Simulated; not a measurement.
# SiO2: a closer look at a trial structure, part 4 of 4

Aim: for this structure of SiO2, measure the bulk modulus from energies at several volumes.

DFT PBE+D3(BJ), scalar-relativistic, plane waves, PAW. Earlier steps stand in the parts before.

**13. Volume × 0.88**

File input.yaml:

```yaml
crystal:
  lattice:
    - [2.6351764915, -0.014958783, 3.339e-07]
    - [-1.3046335596, 2.2896091766, 3.09e-07]
    - [-5.377e-07, -8.738e-07, 4.2045763165]
  atoms:
    - { symbol: Si, position: [0.5, 0.5, 0.0] }
    - { symbol: O, position: [0.8333333333, 0.1666666667, 0.2149112721] }
    - { symbol: O, position: [0.1666666667, 0.8333333333, 0.7850887279] }
basis:
  ecutwfc: 420
kpoints:
  mp_grid: { grid: [10, 10, 6] }
hamiltonian:
  xc: pbe
  dispersion: d3bj
scf:
  occupations: { method: gaussian, width: 0.02 }
output:
  forces: true
  stress: true
  eigenvalues: true
  write_density: true
  write_potential: true
  elf: true
  volumetric_format: npy
relax:
  adjacent_minimum: "off"
  f_tol: 0.01
  max_steps: 30
  cell: { stress_tol: 0.1, fix: [volume] }
```

On the command line:

```
$ dft run input.yaml --threads 1 --pin off --max-ram 2560MiB --backend cpu --events-out ev --progress --plain --runs-dir out
```

Log:

```text
Warning: RAYON_NUM_THREADS=1 ignored (pool sized by the plan → 1); use --threads N
Engine: dft, x86_64-unknown-linux-gnu
Pseudopotentials: kind: paw
Pseudopotential: Si, paw, valence charge 4, recommended cutoff 420 eV (normal), Si.paw
Pseudopotential: O, paw, valence charge 6, recommended cutoff 420 eV (normal), O.paw
Functional definition: PBE
  parameter kappa = 0.804
  parameter beta = 0.06672455060314922
  exchange = pbe_x(kappa = kappa, mu = beta*pi^2/3)
  correlation = pbe_c(beta = beta)
Crystal: 3 atoms, lattice volume = 25.286 Å³
Basis set: ecut = 420 eV, 513 PW (Γ), exchange–correlation on 36×36×60 points (8 copies of the dense FFT grid, shifted against one another)
Bands: 12, of which v1, the nominal top of the filled ones, is band 8 counted from 1 (7 counted from 0)
Symmetry: 12 space group operations
Space group: P-3m1 (ITA 164), of the structure as read, at distance tolerance 2.9e-5 Å
k-points: 72 of 600
Non-local potential: Si, projectors of the file, l = 0: 2, l = 1: 2, l = 2: 2
Non-local potential: O, projectors of the file, l = 0: 2, l = 1: 2, l = 2: 1
PAW form: soft (Blöchl's): semilocal exchange-correlation on the pseudo side does not see the compensation charge
PAW one-centre angular grid: Si, 110 points (default); XC on 64 Gauss nodes
PAW one-centre angular grid: O, 110 points (default); XC on 64 Gauss nodes
Initial density: superposition of atomic densities (neutral atoms: chi_scale 0, normalization atom), corrected by the library's trained network
Initial wavefunctions: pseudopotential atomic-orbital guess
Functional: x = pbe(κ = 0.804, μ = 0.2195149727645171), c = pbe(β = 0.06672455060314922)
SCF iter   1: F=—  HF=-1773.567116 eV  |F-HF|=—  |Δ(HF+E_count)|=         —  Δρ=3.10e-3  dr2=1.12e-3  ethr=1.77e-3  ⟨swp⟩=6.5  Hψ=6357  notcnv=0
preconditioner: auto → none  [insulator: Δε(μ)=6.736 eV  Ē_g=19.557 eV  σ=0.020 eV  W_gap=1.00  n_scr=2 (ndim 8)  ℏωp=29.5 eV  f_vac=0.016  D(μ)=0.00/eV (n_scr^D=0)  ε∞_Penn≈3.3]
SCF iter   2: F=—  HF=-1773.567597 eV  |F-HF|=—  |Δ(HF+E_count)|=   4.82e-4  Δρ=1.37e-3  dr2=1.57e-4  ethr=7.03e-6  ⟨swp⟩=2.0  Hψ=2263  notcnv=0
SCF iter   3: F=—  HF=-1773.567749 eV  |F-HF|=—  |Δ(HF+E_count)|=   1.51e-4  Δρ=4.48e-4  dr2=2.00e-5  ethr=9.81e-7  ⟨swp⟩=2.4  Hψ=1476  notcnv=0
SCF iter   4: F=—  HF=-1773.567844 eV  |F-HF|=—  |Δ(HF+E_count)|=   9.54e-5  Δρ=1.20e-4  dr2=2.33e-6  ethr=1.25e-7  ⟨swp⟩=2.1  Hψ=1328  notcnv=0
SCF iter   5: F=—  HF=-1773.567844 eV  |F-HF|=—  |Δ(HF+E_count)|=   9.27e-8  Δρ=3.04e-5  dr2=1.48e-7  ethr=1.46e-8  ⟨swp⟩=2.1  Hψ=1339  notcnv=0
SCF iter   6: F=-1773.567844 eV  HF=-1773.567844 eV  |F-HF|=1.67e-9  |Δ(HF+E_count)|=   5.63e-8  Δρ=5.93e-6  dr2=7.44e-9  ethr=6.25e-10  ⟨swp⟩=10.3  Hψ=6712  notcnv=0
SCF 1 converged in 6 iterations: F = -1773.567844 eV  dr2 = 7.44e-9
relax step   1: F+E_penalty+E_count = -1773.56784424 eV  Δ(F+E_penalty+E_count) = +0.000e0 eV  max|allowed force component| = 5.277e-1 eV/Å  Δτ_max = 0.0000 Å  P = +16.390 GPa  Ω = 25.286 Å³  fix = [volume]  reactions: volume +16.390 GPa  (6 SCF iters, dr2 threshold 1.00e-7 eV, accepted)
Basis set: ecut = 420 eV, 511 PW (Γ), exchange–correlation on 36×36×60 points (8 copies of the dense FFT grid, shifted against one another)
Initial density: handed on by an earlier stage of this run
Initial wavefunctions: those handed on with the density
iter 1 solved again at ethr=7.49e-6 eV; its pass at ethr=3.10e-3 eV (dr2=1.20e-3 eV) is discarded
SCF iter   1: F=—  HF=-1773.579539 eV  |F-HF|=—  |Δ(HF+E_count)|=         —  Δρ=2.98e-3  dr2=1.18e-3  ethr=7.49e-6  ⟨swp⟩=1.9  Hψ=6710  notcnv=0
preconditioner: auto → none  [insulator: Δε(μ)=6.527 eV  Ē_g=19.414 eV  σ=0.020 eV  W_gap=1.00  n_scr=2 (ndim 8)  ℏωp=29.5 eV  f_vac=0.009  D(μ)=0.00/eV (n_scr^D=0)  ε∞_Penn≈3.3]
SCF iter   2: F=—  HF=-1773.579147 eV  |F-HF|=—  |Δ(HF+E_count)|=   3.93e-4  Δρ=1.05e-3  dr2=6.93e-5  ethr=7.39e-6  ⟨swp⟩=2.0  Hψ=1562  notcnv=0
SCF iter   3: F=—  HF=-1773.579228 eV  |F-HF|=—  |Δ(HF+E_count)|=   8.09e-5  Δρ=3.10e-4  dr2=5.20e-6  ethr=4.33e-7  ⟨swp⟩=2.1  Hψ=1389  notcnv=0
SCF iter   4: F=—  HF=-1773.579231 eV  |F-HF|=—  |Δ(HF+E_count)|=   2.97e-6  Δρ=5.60e-5  dr2=4.76e-7  ethr=3.25e-8  ⟨swp⟩=2.8  Hψ=1492  notcnv=0
iter 5 did not close the SCF: its close was put off for the readings that it lacked (scf_convergence_deferred on its scf_iter line)
SCF iter   5: F=-1773.579230 eV  HF=-1773.579230 eV  |F-HF|=8.66e-10  |Δ(HF+E_count)|=   4.38e-8  Δρ=6.96e-6  dr2=5.36e-9  ethr=2.98e-9  ⟨swp⟩=2.2  Hψ=1302  notcnv=0
SCF iter   6: F=-1773.579230 eV  HF=-1773.579230 eV  |F-HF|=2.81e-10  |Δ(HF+E_count)|=   2.45e-9  Δρ=2.00e-6  dr2=4.44e-10  ethr=3.35e-11  ⟨swp⟩=6.2  Hψ=5350  notcnv=0
SCF 2 converged in 6 iterations: F = -1773.579230 eV  dr2 = 4.44e-10
relax step   2: F+E_penalty+E_count = -1773.57923047 eV  Δ(F+E_penalty+E_count) = -1.139e-2 eV  max|allowed force component| = 2.976e-1 eV/Å  Δτ_max = 0.0100 Å  P = +13.547 GPa  Ω = 25.286 Å³  energy of the carried Pulay correction = -2.419e-17 eV  fix = [volume]  reactions: volume +13.547 GPa  (6 SCF iters, dr2 threshold 3.00e-7 eV, accepted)
iter 1 solved again at ethr=1.01e-5 eV; its pass at ethr=3.10e-3 eV (dr2=1.61e-3 eV) is discarded
SCF iter   1: F=—  HF=-1773.583799 eV  |F-HF|=—  |Δ(HF+E_count)|=         —  Δρ=3.20e-3  dr2=1.37e-3  ethr=1.01e-5  ⟨swp⟩=2.4  Hψ=6589  notcnv=0
preconditioner: auto → none  [insulator: Δε(μ)=6.322 eV  Ē_g=19.267 eV  σ=0.020 eV  W_gap=1.00  n_scr=2 (ndim 8)  ℏωp=29.5 eV  f_vac=0.007  D(μ)=0.00/eV (n_scr^D=0)  ε∞_Penn≈3.4]
SCF iter   2: F=—  HF=-1773.583336 eV  |F-HF|=—  |Δ(HF+E_count)|=   4.62e-4  Δρ=1.09e-3  dr2=7.55e-5  ethr=8.53e-6  ⟨swp⟩=2.0  Hψ=1567  notcnv=0
SCF iter   3: F=—  HF=-1773.583411 eV  |F-HF|=—  |Δ(HF+E_count)|=   7.50e-5  Δρ=3.24e-4  dr2=5.54e-6  ethr=4.72e-7  ⟨swp⟩=2.1  Hψ=1392  notcnv=0
SCF iter   4: F=—  HF=-1773.583414 eV  |F-HF|=—  |Δ(HF+E_count)|=   3.08e-6  Δρ=5.71e-5  dr2=5.56e-7  ethr=3.47e-8  ⟨swp⟩=2.8  Hψ=1479  notcnv=0
iter 5 did not close the SCF: its close was put off for the readings that it lacked (scf_convergence_deferred on its scf_iter line)
SCF iter   5: F=-1773.583414 eV  HF=-1773.583414 eV  |F-HF|=4.06e-10  |Δ(HF+E_count)|=   9.43e-8  Δρ=7.10e-6  dr2=6.07e-9  ethr=3.48e-9  ⟨swp⟩=2.2  Hψ=1281  notcnv=0
SCF iter   6: F=-1773.583414 eV  HF=-1773.583414 eV  |F-HF|=3.71e-10  |Δ(HF+E_count)|=   1.53e-9  Δρ=2.32e-6  dr2=5.87e-10  ethr=3.80e-11  ⟨swp⟩=6.2  Hψ=5313  notcnv=0
SCF 3 converged in 6 iterations: F = -1773.583414 eV  dr2 = 5.87e-10
relax step   3: F+E_penalty+E_count = -1773.58341439 eV  Δ(F+E_penalty+E_count) = -4.184e-3 eV  max|allowed force component| = 2.846e-2 eV/Å  Δτ_max = 0.0111 Å  P = +10.700 GPa  Ω = 25.286 Å³  energy of the carried Pulay correction = +4.837e-17 eV  fix = [volume]  reactions: volume +10.700 GPa  (6 SCF iters, dr2 threshold 3.00e-7 eV, accepted)
iter 1 solved again at ethr=2.43e-8 eV; its pass at ethr=3.10e-3 eV (dr2=3.89e-6 eV) is discarded
SCF iter   1: F=—  HF=-1773.583375 eV  |F-HF|=—  |Δ(HF+E_count)|=         —  Δρ=1.80e-4  dr2=4.61e-6  ethr=2.43e-8  ⟨swp⟩=2.1  Hψ=6132  notcnv=0
preconditioner: auto → none  [insulator: Δε(μ)=6.326 eV  Ē_g=19.267 eV  σ=0.020 eV  W_gap=1.00  n_scr=2 (ndim 8)  ℏωp=29.5 eV  f_vac=0.009  D(μ)=0.00/eV (n_scr^D=0)  ε∞_Penn≈3.4]
SCF iter   2: F=—  HF=-1773.583444 eV  |F-HF|=—  |Δ(HF+E_count)|=   6.83e-5  Δρ=5.57e-5  dr2=2.84e-7  ethr=2.43e-8  ⟨swp⟩=2.0  Hψ=1294  notcnv=0
iter 3 did not close the SCF: its close was put off for the readings that it lacked (scf_convergence_deferred on its scf_iter line)
SCF iter   3: F=-1773.583444 eV  HF=-1773.583444 eV  |F-HF|=5.78e-9  |Δ(HF+E_count)|=   7.38e-9  Δρ=1.52e-5  dr2=1.58e-8  ethr=1.78e-9  ⟨swp⟩=2.2  Hψ=1427  notcnv=0
iter 4 did not close the SCF: its close was put off for the readings that it lacked (scf_convergence_deferred on its scf_iter line)
SCF iter   4: F=-1773.583444 eV  HF=-1773.583444 eV  |F-HF|=9.13e-10  |Δ(HF+E_count)|=   7.12e-9  Δρ=2.37e-6  dr2=1.18e-9  ethr=9.85e-11  ⟨swp⟩=2.4  Hψ=1445  notcnv=0
iter 5 did not close the SCF: its close was put off for the readings that it lacked (scf_convergence_deferred on its scf_iter line)
SCF iter   5: F=-1773.583444 eV  HF=-1773.583444 eV  |F-HF|=3.18e-12  |Δ(HF+E_count)|=  3.09e-10  Δρ=3.77e-7  dr2=1.36e-11  ethr=7.36e-12  ⟨swp⟩=2.1  Hψ=1253  notcnv=0
SCF iter   6: F=-1773.583444 eV  HF=-1773.583444 eV  |F-HF|=2.27e-13  |Δ(HF+E_count)|=  7.73e-12  Δρ=7.84e-8  dr2=5.35e-13  ethr=1.00e-12  ⟨swp⟩=5.1  Hψ=4138  notcnv=0
SCF 4 converged in 6 iterations: F = -1773.583444 eV  dr2 = 5.35e-13
relax step   4: F+E_penalty+E_count = -1773.58344372 eV  Δ(F+E_penalty+E_count) = -2.933e-5 eV  max|allowed force component| = 5.527e-3 eV/Å  Δτ_max = 0.0006 Å  P = +10.605 GPa  Ω = 25.286 Å³  energy of the carried Pulay correction = +4.837e-17 eV  fix = [volume]  reactions: volume +10.605 GPa  (6 SCF iters, dr2 threshold 1.20e-7 eV, accepted)
Initial wavefunctions: pseudopotential atomic-orbital guess (no wavefunctions were taken with the density)
iter 1 solved again at ethr=3.16e-7 eV; its pass at ethr=3.10e-3 eV (dr2=5.06e-5 eV) is discarded
SCF iter   1: F=—  HF=-1773.583712 eV  |F-HF|=—  |Δ(HF+E_count)|=         —  Δρ=1.71e-4  dr2=6.12e-7  ethr=3.16e-7  ⟨swp⟩=3.2  Hψ=8958  notcnv=0
SCF iter   2: F=—  HF=-1773.583807 eV  |F-HF|=—  |Δ(HF+E_count)|=   9.51e-5  Δρ=8.48e-5  dr2=1.40e-7  ethr=3.83e-9  ⟨swp⟩=2.6  Hψ=1439  notcnv=0
SCF iter   3: F=—  HF=-1773.583815 eV  |F-HF|=—  |Δ(HF+E_count)|=   7.96e-6  Δρ=2.76e-6  dr2=5.49e-10  ethr=8.75e-10  ⟨swp⟩=2.0  Hψ=1440  notcnv=0
iter 4 did not close the SCF: its close was put off for the readings that it lacked (scf_convergence_deferred on its scf_iter line)
SCF iter   4: F=-1773.583815 eV  HF=-1773.583815 eV  |F-HF|=1.98e-11  |Δ(HF+E_count)|=   4.77e-9  Δρ=5.81e-7  dr2=7.38e-11  ethr=3.43e-12  ⟨swp⟩=3.0  Hψ=1739  notcnv=0
iter 5 did not close the SCF: its close was put off for the readings that it lacked (scf_convergence_deferred on its scf_iter line)
SCF iter   5: F=-1773.583815 eV  HF=-1773.583815 eV  |F-HF|=1.82e-12  |Δ(HF+E_count)|=  4.84e-11  Δρ=1.15e-7  dr2=1.49e-12  ethr=1.00e-12  ⟨swp⟩=2.4  Hψ=1277  notcnv=0
SCF iter   6: F=-1773.583815 eV  HF=-1773.583815 eV  |F-HF|=4.55e-13  |Δ(HF+E_count)|=  2.05e-12  Δρ=2.67e-8  dr2=6.64e-14  ethr=1.00e-12  ⟨swp⟩=4.8  Hψ=3897  notcnv=0
SCF 5 converged in 6 iterations: F = -1773.583815 eV  dr2 = 6.64e-14
relax step   5: F+E_penalty+E_count = -1773.58381511 eV  Δ(F+E_penalty+E_count) = -3.714e-4 eV  max|allowed force component| = 5.423e-3 eV/Å  Δτ_max = 0.0000 Å  P = +10.626 GPa  Ω = 25.286 Å³  fix = [volume]  reactions: volume +10.626 GPa  stress off target by 5.57e-2 GPa on what of the cell is left free  SCF on the basis re-selected at this cell (its energy is not comparable with the rows above)  (6 SCF iters)
basis re-selected at this cell: Δ(F+E_penalty+E_count) = -3.714e-4 eV, ΔP = +0.021 GPa vs the last step (what re-selecting the basis moved, of the pressure what is left beyond the Pulay correction that the steps carried, after the strain that the cell walked since its last selection, with what the two solves' SCF thresholds leave and, on support functions, any second-order correction that the steps lacked; it is no measure of the basis error at this ecutwfc). This SCF's stress stands 5.57e-2 GPa from its target on what of the cell is left free (relax.cell.stress_tol is 1.00e-1 GPa) and its largest allowed force component is 5.42e-3 eV/Å (relax.f_tol is 1.00e-2 eV/Å): within both
SCF converged after 6 iterations
Free energy (F): -1773.583815 eV
Harris-Foulkes:  -1773.583815 eV  (|F-HF|=4.55e-13)
Internal energy: -1773.583815 eV  (E = F + TS)
E sigma→0 (E₀):  -1773.583815 eV
Fermi energy:    11.503511 eV
--- Per-component energies (eV) ---
  E_band       = 9.035336
  E_kinetic    = 408.115672
  E_local      = -710.069285  (includes V_loc(G=0)·N_el)
  E_nonlocal   = 118.527715
  E_hartree    = 254.494158
  E_xc         = -206.876877
  E_vxc        = -240.889578  (∫ρ·V_xc dr)
  E_paw        = -830.313762  (= ΣΔE_a)
  E_vpaw       = -75.642576  (= ΣTr[D̂ρ^β])
  E_aug_tail   = 0.005065  (compensation charges beyond the density's cutoff)
  E_ewald      = -806.818982
  E_disp       = -0.647520  (pairwise vdW)
  E_smearing   = -0.000000  (= −TS)
  E_closure    = 0.000000  (closes the sum)
  Σ components = -1773.583815   (vs F -1773.583815, Δ=0.00e0)
--- Forces (eV/Å), atoms counted from 1 ---
  atom   1  Si    -0.00000000     0.00000000     0.00000000
  atom   2  O     -0.00000000    -0.00000000     0.00542333
  atom   3  O      0.00000000     0.00000000    -0.00542333
  max |Σ_I F_I| component: 0.00e0 eV/Å
--- Stress (GPa, compression-positive) ---
       10.653783      -0.000000       0.000000
       -0.000000      10.653783       0.000000
        0.000000       0.000000      10.570250
  P = ⅓ Tr σ = 10.6259 GPa (106.259 kbar)
--- Band table (eV; the first three rows and the last of 72) ---
  k-point 0: bands = ["-13.8541", "-9.6178", "1.9977", "5.6240", "5.6240", "6.8244", "6.8244", "8.2542", "14.6663", "16.4425", "21.7093", "21.7093"]
  k-point 1: bands = ["-13.8051", "-9.7400", "2.3529", "5.6427", "5.6427", "6.8068", "6.8068", "7.7911", "14.9637", "16.4820", "21.6655", "21.6655"]
  k-point 2: bands = ["-13.7001", "-9.9855", "3.2511", "5.6824", "5.6824", "6.7220", "6.7702", "6.7702", "15.5476", "16.5504", "21.5829", "21.5829"]
  k-point 71: bands = ["-10.2547", "-9.7327", "-0.0101", "1.3508", "1.9346", "3.5018", "7.2337", "7.4284", "18.8411", "20.9495", "21.6587", "22.2332"]
--- Relaxed structure (4 steps of the walk, 4 accepted, 1 SCFs on fresh bases) ---
  F+E_penalty+E_count = -1773.58381511 eV   max|allowed force component| = 5.423e-3 eV/Å   (the final SCF, on the basis selected at the relaxed cell)
  cell:  # Å, volume = 25.2864 Å³
    - [2.653654104588101, -0.015063672634880393, 3.3623593282543065e-7]
    - [-1.3137815291180124, 2.305663703747552, 3.1116008719441263e-7]
    - [-5.302464137588071e-7, -8.61690347650402e-7, 4.146226547840098]
  atoms:
    - { symbol: Si, position: [0.5, 0.49999999999999994, -1.3234889800848443e-23] }
    - { symbol: O, position: [0.8333333333333335, 0.16666666666666674, 0.2200774153075611] }
    - { symbol: O, position: [0.16666666666666669, 0.8333333333333333, 0.779922584692439] }
```

Run time: 6.3 s. Hardware: 1 thread of Intel Xeon 6975P-C (Granite Rapids), shared host; peak memory 0.37 GiB.

Step by step:

```csv
step,E - E(step 1) (eV/cell),largest force component (eV/Å),pressure (GPa),volume (Å³)
1,0.0000,0.5277,16.39,25.29
2,-0.0114,0.2976,13.55,25.29
3,-0.0156,0.0285,10.70,25.29
4,-0.0156,0.0055,10.60,25.29
5,-0.0160,0.0054,10.63,25.29
```

Step 1 is the start. Step 5 repeats the geometry before it on a plane-wave basis chosen anew for that cell, so its energy need not be comparable with the rows above.

|  | before | after | change |
| --- | --- | --- | --- |
| a (Å) | 2.635 | 2.654 | +0.7 % |
| b (Å) | 2.635 | 2.654 | +0.7 % |
| c (Å) | 4.205 | 4.146 | -1.4 % |
| volume (Å³/atom) | 8.43 | 8.43 | 0.0 % |
| shortest distance (Å) | 1.770 | 1.783 | +0.8 % |
| space group (0.01 Å) | P-3m1 | P-3m1 | same |

The run keeps the 12 symmetry operations of the start, so it could not have lowered the symmetry.

Density in a lattice plane of the grid's cell (edges 2.65 and 4.15 Å, at 0.167 of the third edge), which holds O.

Ten even steps from ' ' (0.05 e/Å³) to '@' (7.02 e/Å³):
```
                                
        ......                  
        ........                
      ..........                
        ........                
                                
                                
                                
                                
                                
                                
                        ........
..                  ..::------::
--..              ..::==**####++
==::..            ..--++%%@@@@##
++::..            ..--**%%@@@@##
--::..            ..::==**####**
::..              ....::--====--
..                  ............
                                
```
Columns run along the first of these edges and rows up along the second, over one cell in 16 and 20 even steps from the bottom left corner. Atoms in the plane (fractional): O at (0.83, 0.22).

ELF in the same plane.

Ten even steps from '0' (0.01) to '9' (0.88):
```
1224566532112221
1246888753110000
1357899874210000
1357899875210000
1357888874210000
1246788764100000
0135677642100000
0013454421000000
0001121100000000
1000000000012332
5310000002357776
8642000025789999
9863100147999999
9975201268998889
8985311378986557
8986312478975346
8986322478987667
8875322357888888
7643211235678887
3322333222345554
```
Columns run along the first of these edges and rows up along the second, over one cell in 16 and 20 even steps from the bottom left corner. Atoms in the plane (fractional): O at (0.83, 0.22).

Both are smooth fields of the valence electrons: close to the nuclei they are not physical.

Maxima of ELF outside the ion cores: 0.88 beside O, off the lines to its neighbours, 0.7 Å from O; 0.86 on the O–Si line, 0.6 Å from O.

**14. Equation of state**

```csv
volume (Å³/atom),energy above the lowest point (meV/atom),pressure (GPa),gap on the mesh (eV)
8.429,29.6,10.63,6.33
8.716,14.5,6.59,6.26
9.003,5.6,3.63,6.20
9.291,1.2,1.45,6.16
9.578,0.0,0.01,6.14
9.866,0.8,-0.89,6.15
10.153,2.9,-1.41,6.17
10.536,6.7,-1.73,6.21
```

**15. Outcome**

What follows sums up all 4 parts.

| quantity | value |
| --- | --- |
| equilibrium volume of the fit | 9.59 Å³/atom |
| bulk modulus | 38 GPa |
| its pressure derivative | 13.8 |

In words: The fit puts the minimum at 9.59 Å³/atom with B = 38 GPa and B' = 13.8. B' = 13.8 lies outside the usual range of about 3 to 6, so take the fit with care. The gap on the mesh goes from 6.33 eV at the smallest volume to 6.21 eV at the largest, through a dip to 6.14 eV between.
